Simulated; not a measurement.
# The tantalum atom (quartet): density functionals in def2-QZVPP

Aim: run the tantalum atom (quartet) with a set of functionals in one basis and compare levels, spin and time.

Method: def2-QZVPP, all electrons in the functionals, frozen cores in the correlation of double hybrids and RPA; program: unnamed code, Gaussian basis.

The runs, in order: SPW92, PBE, BLYP, revPBE, r2SCAN, B97M-V, PBE0, B3LYP, r2SCANh, r2SCAN0, BHLYP, CAM-B3LYP, wB97X-V, wB97M-V, HSE06, B2PLYP, PBE-QIDH.

### Step 1. The atom

A free atom, in its lowest state of this spin that the program finds. No spin-orbit coupling is included. Elements past krypton take def2 core potentials.

1 atom, charge 0, spin multiplicity 4.

No dispersion term is added; B97M-V, wB97X-V, wB97M-V hold VV10 nonlocal correlation. B3LYP takes the VWN-RPA correlation. HSE06 is the plane-wave form.

### Step 2. SPW92 (unrestricted)

The input, in.yaml:

```yaml
crystal:
  periodic: [false, false, false]
  atoms:
    - {symbol: Ta, position_ang: [0.000000, 0.000000, 0.000000]}
basis:
  gaussian: {orbitals: "def2-QZVPP.json"}
magnetization: {spin_polarized: true, initial_magnetization: 3}
hamiltonian: {xc: {name: SPW92}}
```

Started as:

```
dft run in.yaml --threads 1 --pin off --events-out ev --progress --plain --max-ram 2611MiB
```

The log of the run:

```text
Functional definition: SPW92
  name "SPW92"
  cite "Dirac, Proc. Camb. Phil. Soc. 26, 376 (1930) doi:10.1017/S0305004100016108"
  cite "Slater, Phys. Rev. 81, 385 (1951) doi:10.1103/PhysRev.81.385"
  cite "Perdew & Wang, Phys. Rev. B 45, 13244 (1992) doi:10.1103/PhysRevB.45.13244"
  exchange = slater_x
  correlation = pw_c
390 factors; their error is unknown
mean field evaluation 1: about -1541.9213 eV, gradient 9.2e0 eV
mean field evaluation 2: about -1541.3287 eV, gradient 1.5e1 eV
mean field evaluation 4: about -1541.9943 eV, gradient 8.3e0 eV
mean field evaluation 8: about -1542.7543 eV, gradient 1.1e-1 eV
mean field evaluation 16: about -1542.7536 eV, gradient 9.9e-4 eV
mean field evaluation 32: about -1542.7536 eV, gradient 9.9e-4 eV
mean field evaluation 64: about -1542.7536 eV, gradient 5.3e-6 eV
mean field evaluation 96: about -1539.2203 eV, gradient 1.1e1 eV
mean field evaluation 128: about -1542.7464 eV, gradient 1.1e0 eV
mean field -1542.75356166 eV, -56.6951476752 hartree, gradient 7.8e-6 eV, S^2 3.755549; 8 other end points of the search recorded, 0 dependent functions left out
reference -1542.75358840 eV, -56.6951486578 hartree; 8, 5 occupied and 73, 76 virtual orbitals, 390 factors
Total energy: -1542.75358840 eV, -56.6951486578 hartree
```

It took 5.5 s on 1 thread of Intel Xeon, shared host.

From the report: ⟨S²⟩ of the determinant 3.756 (pure quartet: 3.75).

### Step 3. PBE (unrestricted)

in.yaml: that of step 2 with these lines changed.

```diff
@@ -7,2 +7,3 @@
 magnetization: {spin_polarized: true, initial_magnetization: 3}
-hamiltonian: {xc: {name: SPW92}}
+hamiltonian: {xc: {name: PBE}}
+output: {orbitals: {seedname: orbitals}}
```

The command is unchanged.

The log of the run (excerpt; [...] marks lines left out):

```text
Functional definition: PBE
  name "PBE"
  cite "Perdew, Burke & Ernzerhof, Phys. Rev. Lett. 77, 3865 (1996) doi:10.1103/PhysRevLett.77.3865"
  parent pbe
[...]
390 factors; their error is unknown
[...]
mean field -1547.20574595 eV, -56.8587624300 hartree, gradient 3.3e-6 eV, S^2 3.756643; 14 other end points of the search recorded, 0 dependent functions left out
reference -1547.20577454 eV, -56.8587634807 hartree; 8, 5 occupied and 73, 76 virtual orbitals, 390 factors
Total energy: -1547.20577454 eV, -56.8587634807 hartree
```

Wall time 18 s (1 thread of Intel Xeon, shared host).

From the report: ⟨S²⟩ of the determinant 3.757 (pure quartet: 3.75).

### Step 4. BLYP (unrestricted)

in.yaml: that of step 3 with these lines changed.

```diff
@@ -7,3 +7,2 @@
 magnetization: {spin_polarized: true, initial_magnetization: 3}
-hamiltonian: {xc: {name: PBE}}
-output: {orbitals: {seedname: orbitals}}
+hamiltonian: {xc: {name: BLYP}}
```

The command is unchanged.

The log of the run (excerpt; [...] marks lines left out):

```text
Functional definition: BLYP
  name "BLYP"
  cite "Becke, Phys. Rev. A 38, 3098 (1988) doi:10.1103/PhysRevA.38.3098"
  cite "Lee, Yang & Parr, Phys. Rev. B 37, 785 (1988) doi:10.1103/PhysRevB.37.785"
[...]
390 factors; their error is unknown
[...]
mean field -1546.32210651 eV, -56.8262892793 hartree, gradient 2.7e-6 eV, S^2 3.755238; 22 other end points of the search recorded, 0 dependent functions left out
reference -1546.32230339 eV, -56.8262965147 hartree; 8, 5 occupied and 73, 76 virtual orbitals, 390 factors
Total energy: -1546.32230339 eV, -56.8262965147 hartree
```

It took 22 s on 1 thread of Intel Xeon, shared host.

From the report: ⟨S²⟩ of the determinant 3.755 (pure quartet: 3.75).

### Step 5. revPBE (unrestricted)

in.yaml: that of step 4 with these lines changed.

```diff
@@ -7,2 +7,2 @@
 magnetization: {spin_polarized: true, initial_magnetization: 3}
-hamiltonian: {xc: {name: BLYP}}
+hamiltonian: {xc: {name: revPBE}}
```

Launched as before.

The log of the run (excerpt; [...] marks lines left out):

```text
Functional definition: revPBE
  name "revPBE"
  cite "Zhang & Yang, Phys. Rev. Lett. 80, 890 (1998) doi:10.1103/PhysRevLett.80.890"
  cite "Perdew, Burke & Ernzerhof, Phys. Rev. Lett. 77, 3865 (1996) doi:10.1103/PhysRevLett.77.3865"
[...]
390 factors; their error is unknown
[...]
mean field -1548.26693952 eV, -56.8977605743 hartree, gradient 3.6e-6 eV, S^2 3.758302; 24 other end points of the search recorded, 0 dependent functions left out
reference -1548.26697501 eV, -56.8977618784 hartree; 8, 5 occupied and 73, 76 virtual orbitals, 390 factors
Total energy: -1548.26697501 eV, -56.8977618784 hartree
```

It took 25 s on 1 thread of Intel Xeon, shared host.

From the report: ⟨S²⟩ of the determinant 3.758 (pure quartet: 3.75).

### Step 6. r2SCAN (unrestricted)

in.yaml: that of step 5 with these lines changed.

```diff
@@ -7,2 +7,2 @@
 magnetization: {spin_polarized: true, initial_magnetization: 3}
-hamiltonian: {xc: {name: revPBE}}
+hamiltonian: {xc: {name: r2SCAN}}
```

The command is unchanged.

The log of the run (excerpt; [...] marks lines left out):

```text
Functional definition: r2SCAN
  name "r2SCAN"
  cite "Furness, Kaplan, Ning, Perdew & Sun, J. Phys. Chem. Lett. 11, 8208 (2020) doi:10.1021/acs.jpclett.0c02405"
  cite "Furness, Kaplan, Ning, Perdew & Sun, J. Phys. Chem. Lett. 11, 9248 (2020) doi:10.1021/acs.jpclett.0c03077"
  parent r2scan
[...]
390 factors; their error is unknown
[...]
mean field -1547.27292083 eV, -56.8612310614 hartree, gradient 1.2e-5 eV, S^2 3.774632; 6 other end points of the search recorded, 0 dependent functions left out
reference -1547.27294459 eV, -56.8612319345 hartree; 8, 5 occupied and 73, 76 virtual orbitals, 390 factors
Total energy: -1547.27294459 eV, -56.8612319345 hartree
```

Run time: 38 s. Hardware: 1 thread of Intel Xeon, shared host.

From the report: ⟨S²⟩ of the determinant 3.775 (pure quartet: 3.75).

### Step 7. B97M-V (unrestricted)

in.yaml: that of step 6 with these lines changed.

```diff
@@ -7,2 +7,2 @@
 magnetization: {spin_polarized: true, initial_magnetization: 3}
-hamiltonian: {xc: {name: r2SCAN}}
+hamiltonian: {xc: {name: B97M-V}}
```

Same command.

The log of the run (excerpt; [...] marks lines left out):

```text
Functional definition: B97M-V
  name "B97M-V"
  cite "Mardirossian & Head-Gordon, J. Chem. Phys. 142, 074111 (2015) doi:10.1063/1.4907719"
  cite "Becke, J. Chem. Phys. 107, 8554 (1997) doi:10.1063/1.475007"
  cite "Vydrov & Van Voorhis, J. Chem. Phys. 133, 244103 (2010) doi:10.1063/1.3521275"
  # Of w^i u^j: cxij and so on, Table III.
[...]
  gx(w, u) = cx00 + cx01*u + cx02*u^2 + (cx10 + cx11*u)*w
  gss(w, u) = css00 + css02*u^2 + css10*w + (css32*w^3 + css42*w^4)*u^2
  gos(w, u) = cos00 + cos01*u + cos03*u^3 + cos10*w + cos32*w^3*u^2
[...]
      + integral(e_c_pw_mod_opposite_spin*gos(b97_w_opposite, b97_u_opposite)) + vv10(b, c)
390 factors; their error is unknown
[...]
mean field -1546.63409537 eV, -56.8377546585 hartree, gradient 1.7e-5 eV, S^2 3.760828; 12 other end points of the search recorded, 0 dependent functions left out
reference -1546.63413630 eV, -56.8377561629 hartree; 8, 5 occupied and 73, 76 virtual orbitals, 390 factors
Total energy: -1546.63413630 eV, -56.8377561629 hartree
```

It took 31 s on 1 thread of Intel Xeon, shared host; peak memory 0.28 GiB.

From the report: ⟨S²⟩ of the determinant 3.761 (pure quartet: 3.75).

### Step 8. PBE0 (unrestricted)

in.yaml: that of step 7 with these lines changed.

```diff
@@ -7,2 +7,3 @@
 magnetization: {spin_polarized: true, initial_magnetization: 3}
-hamiltonian: {xc: {name: B97M-V}}
+hamiltonian: {xc: {name: PBE0}}
+output: {orbitals: {seedname: orbitals}}
```

Same command.

The log of the run:

```text
Functional definition: PBE0
  name "PBE0"
  cite "Adamo & Barone, J. Chem. Phys. 110, 6158 (1999) doi:10.1063/1.478522"
  cite "Perdew, Burke & Ernzerhof, Phys. Rev. Lett. 77, 3865 (1996) doi:10.1103/PhysRevLett.77.3865"
  parent pbe
  parameter a = 0.25
  parameter kappa = 0.804
  parameter beta = 0.06672455060314922
  exchange = (1 - a)*pbe_x(kappa = kappa, mu = beta*pi^2/3) + a*exact_x
  correlation = pbe_c(beta = beta)
469 factors; their error is unknown
mean field evaluation 1: about -1545.9328 eV, gradient 6.4e0 eV
mean field evaluation 2: about -1546.1312 eV, gradient 3.1e0 eV
mean field evaluation 4: about -1546.2059 eV, gradient 4.1e-1 eV
mean field evaluation 8: about -1546.2449 eV, gradient 1.1e-1 eV
mean field evaluation 16: about -1546.2616 eV, gradient 2.7e-3 eV
mean field evaluation 32: about -1546.2456 eV, gradient 1.4e0 eV
mean field -1546.26161955 eV, -56.8240664247 hartree, gradient 2.6e-5 eV, S^2 3.758175; 4 other end points of the search recorded, 0 dependent functions left out
reference -1546.26164103 eV, -56.8240672140 hartree; 8, 5 occupied and 73, 76 virtual orbitals, 469 factors
Total energy: -1546.26164103 eV, -56.8240672140 hartree
```

Run time: 3.9 s. Hardware: 1 thread of Intel Xeon, shared host.

From the report: ⟨S²⟩ of the determinant 3.758 (pure quartet: 3.75).

### Step 9. B3LYP (unrestricted)

in.yaml: that of step 8 with these lines changed.

```diff
@@ -7,3 +7,2 @@
 magnetization: {spin_polarized: true, initial_magnetization: 3}
-hamiltonian: {xc: {name: PBE0}}
-output: {orbitals: {seedname: orbitals}}
+hamiltonian: {xc: {name: B3LYP}}
```

The command is unchanged.

The log of the run (excerpt; [...] marks lines left out):

```text
Functional definition: B3LYP
  name "B3LYP"
  cite "Stephens, Devlin, Chabalowski & Frisch, J. Phys. Chem. 98, 11623 (1994) doi:10.1021/j100096a001"
  cite "Becke, Phys. Rev. A 38, 3098 (1988) doi:10.1103/PhysRevA.38.3098"
  cite "Lee, Yang & Parr, Phys. Rev. B 37, 785 (1988) doi:10.1103/PhysRevB.37.785"
  cite "Vosko, Wilk & Nusair, Can. J. Phys. 58, 1200 (1980) doi:10.1139/p80-159"
[...]
451 factors; their error is unknown
[...]
mean field -1547.34938829 eV, -56.8640411885 hartree, gradient 4.6e-6 eV, S^2 3.756029; 6 other end points of the search recorded, 0 dependent functions left out
reference -1547.34953667 eV, -56.8640466416 hartree; 8, 5 occupied and 73, 76 virtual orbitals, 451 factors
Total energy: -1547.34953667 eV, -56.8640466416 hartree
```

Wall time 3.3 s (1 thread of Intel Xeon, shared host).

From the report: ⟨S²⟩ of the determinant 3.756 (pure quartet: 3.75).

### Step 10. r2SCANh (unrestricted)

in.yaml: that of step 9 with these lines changed.

```diff
@@ -7,2 +7,2 @@
 magnetization: {spin_polarized: true, initial_magnetization: 3}
-hamiltonian: {xc: {name: B3LYP}}
+hamiltonian: {xc: {name: r2SCANh}}
```

The command is unchanged.

The log of the run (excerpt; [...] marks lines left out):

```text
Functional definition: r2SCANh
  name "r2SCANh"
  cite "Bursch, Neugebauer, Ehlert & Grimme, J. Chem. Phys. 156, 134105 (2022) doi:10.1063/5.0086040"
  cite "Furness, Kaplan, Ning, Perdew & Sun, J. Phys. Chem. Lett. 11, 8208 (2020) doi:10.1021/acs.jpclett.0c02405"
  cite "Furness, Kaplan, Ning, Perdew & Sun, J. Phys. Chem. Lett. 11, 9248 (2020) doi:10.1021/acs.jpclett.0c03077"
  parent r2scan
[...]
390 factors; their error is unknown
[...]
mean field -1546.82490942 eV, -56.8447669457 hartree, gradient 1.6e-5 eV, S^2 3.773539; 5 other end points of the search recorded, 0 dependent functions left out
reference -1546.82493103 eV, -56.8447677396 hartree; 8, 5 occupied and 73, 76 virtual orbitals, 390 factors
Total energy: -1546.82493103 eV, -56.8447677396 hartree
```

It took 10 s on 1 thread of Intel Xeon, shared host.

From the report: ⟨S²⟩ of the determinant 3.774 (pure quartet: 3.75).

[end of part 1 of 2]
